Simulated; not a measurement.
**Molecular dynamics of Rb3In4Te8, charge -1**

input.yaml

```yaml
crystal:
  lattice:
    - [9.162858, 0.0, 0.0]
    - [0.0, 9.162858, 0.0]
    - [0.0, 0.0, 7.594911]
  atoms:
    - { symbol: Rb, position: [0.0, 0.0, 0.25] }
    - { symbol: In, position: [0.0, 0.5, 0.25] }
    - { symbol: In, position: [0.5, 0.0, 0.25] }
    - { symbol: Te, position: [0.3315754, 0.1684246, 0.0] }
    - { symbol: Te, position: [0.1684246, 0.6684246, 0.0] }
    - { symbol: Te, position: [0.3315754, 0.8315754, 0.5] }
    - { symbol: Te, position: [0.1684246, 0.3315754, 0.5] }
    - { symbol: Rb, position: [0.5, 0.5, 0.75] }
    - { symbol: Rb, position: [0.5, 0.5, 0.25] }
    - { symbol: In, position: [0.5, 0.0, 0.75] }
    - { symbol: In, position: [0.0, 0.5, 0.75] }
    - { symbol: Te, position: [0.8315754, 0.6684246, 0.5] }
    - { symbol: Te, position: [0.6684246, 0.1684246, 0.5] }
    - { symbol: Te, position: [0.8315754, 0.3315754, 0.0] }
    - { symbol: Te, position: [0.6684246, 0.8315754, 0.0] }
total_charge: -1
basis:
  ecutwfc: 420.0
kpoints:
  mp_grid: { grid: [1, 1, 1] }
hamiltonian:
  xc: pbe
scf:
  occupations: { method: fermi_dirac, width: 0.05 }
  lower_state_search: "off"
md:
  timestep: 3
  n_steps: 400
  ensemble: nve
  temperature: 3000.0
  initial_velocities: maxwell_boltzmann
  seed: 980513
```

Launched with:

```bash
$ dft run input.yaml --threads 2 --pin off --max-ram 5120MiB --backend cpu --events-out ev --progress --plain --runs-dir out
```

It starts from an unrelaxed structure (largest force component 0.29 eV/Å).

Output, in part (step lines):

```
md step     0: t =     0.00 fs  T =  3000.0 K  F+E_penalty+E_count = -88036.71661932 eV  E_kin = 5.428920 eV  conserved = -88031.28769937 eV  (9 SCF iters)
md step     1: t =     3.00 fs  T =  2996.2 K  F+E_penalty+E_count = -88036.70994931 eV  E_kin = 5.422018 eV  conserved = -88031.28793149 eV  (8 SCF iters)
md step     2: t =     6.00 fs  T =  2971.8 K  F+E_penalty+E_count = -88036.66598175 eV  E_kin = 5.377833 eV  conserved = -88031.28814827 eV  (8 SCF iters)
md step     3: t =     9.00 fs  T =  2925.5 K  F+E_penalty+E_count = -88036.58243557 eV  E_kin = 5.294110 eV  conserved = -88031.28832516 eV  (8 SCF iters)
md step     4: t =    12.00 fs  T =  2856.6 K  F+E_penalty+E_count = -88036.45786128 eV  E_kin = 5.169436 eV  conserved = -88031.28842551 eV  (8 SCF iters)
md step     5: t =    15.00 fs  T =  2765.1 K  F+E_penalty+E_count = -88036.29219997 eV  E_kin = 5.003801 eV  conserved = -88031.28839885 eV  (4 SCF iters)
md step     6: t =    18.00 fs  T =  2652.1 K  F+E_penalty+E_count = -88036.08751553 eV  E_kin = 4.799328 eV  conserved = -88031.28818791 eV  (3 SCF iters)
md step     7: t =    21.00 fs  T =  2520.4 K  F+E_penalty+E_count = -88035.84880142 eV  E_kin = 4.561060 eV  conserved = -88031.28774151 eV  (3 SCF iters)
[... lines left out ...]
md step   399: t =  1197.00 fs  T =  1585.9 K  F+E_penalty+E_count = -88034.15499961 eV  E_kin = 2.869912 eV  conserved = -88031.28508768 eV  (3 SCF iters)
md step   400: t =  1200.00 fs  T =  1572.0 K  F+E_penalty+E_count = -88034.12966483 eV  E_kin = 2.844682 eV  conserved = -88031.28498263 eV  (8 SCF iters)
```

The steps, from the saved trajectory:

```
time (fs)  T (K)  potential energy less start (eV)  conserved less start (meV/atom)
      0.0   3000                             0.000                             0.00
     39.0   1722                             2.318                             0.33
     78.0   1620                             2.499                             0.10
    117.0   1168                             3.318                             0.20
    156.0   1431                             2.842                             0.15
    195.0   1522                             2.677                             0.11
    234.0    949                             3.715                             0.19
    273.0    857                             3.881                             0.16
    312.0   1026                             3.574                             0.17
    351.0   1285                             3.106                             0.14
    390.0   1265                             3.142                             0.17
    429.0   1496                             2.725                             0.16
    468.0   1912                             1.970                             0.10
    507.0   1680                             2.391                             0.18
    546.0   1710                             2.336                             0.10
    585.0   1352                             2.985                             0.20
    624.0   1594                             2.546                             0.16
    663.0   1920                             1.956                             0.09
    702.0   1255                             3.162                             0.24
    741.0   1535                             2.653                             0.12
    780.0   1605                             2.527                             0.17
    819.0   1673                             2.402                             0.12
    858.0   1625                             2.490                             0.16
    897.0   1681                             2.388                             0.13
    936.0   1311                             3.059                             0.17
    975.0   1114                             3.415                             0.18
   1014.0   1152                             3.346                             0.15
   1053.0   1280                             3.114                             0.15
   1092.0   1259                             3.153                             0.16
   1131.0   1436                             2.832                             0.14
   1170.0   1708                             2.340                             0.13
```

All steps were run. The conserved energy stayed within 0.34 meV per atom of its start (net change 0.18 meV per atom), so the integration is sound. Over the second half the temperature averaged 0.49 of the 3000 K drawn at the start: a run that starts near a minimum puts about half its kinetic energy into the potential. A run of 1.2 ps of so small a system gives no equilibrium averages. Limits of this set-up: coarse k mesh, charged cell in a uniform background, uncorrected.

Mean squared displacements from the first frame to the last, about the centre of mass: Rb 10.56 Å², In 0.45 Å², Te 0.64 Å².

Last frame:

```xyz
15
Lattice="9.1629 0.0000 0.0000 0.0000 9.1629 0.0000 0.0000 0.0000 7.5949" Properties=species:S:1:pos:R:3
Rb 0.160 -0.514 0.525
In -0.367 4.146 2.195
In 4.780 -0.100 1.028
Te 3.225 1.674 -0.591
Te 1.760 5.681 0.439
Te 2.881 8.204 3.115
Te 1.561 2.751 3.901
Rb 4.513 4.280 9.797
Rb 3.581 5.722 5.105
In 4.861 0.300 5.046
In -0.002 4.515 5.700
Te 7.671 5.920 4.025
Te 6.497 1.201 2.838
Te 7.269 3.545 -0.126
Te 6.299 7.729 -1.285
```

Time of the run: 11 min on 2 threads of Arm Neoverse V2, on a shared host, peak memory 0.68 GiB.
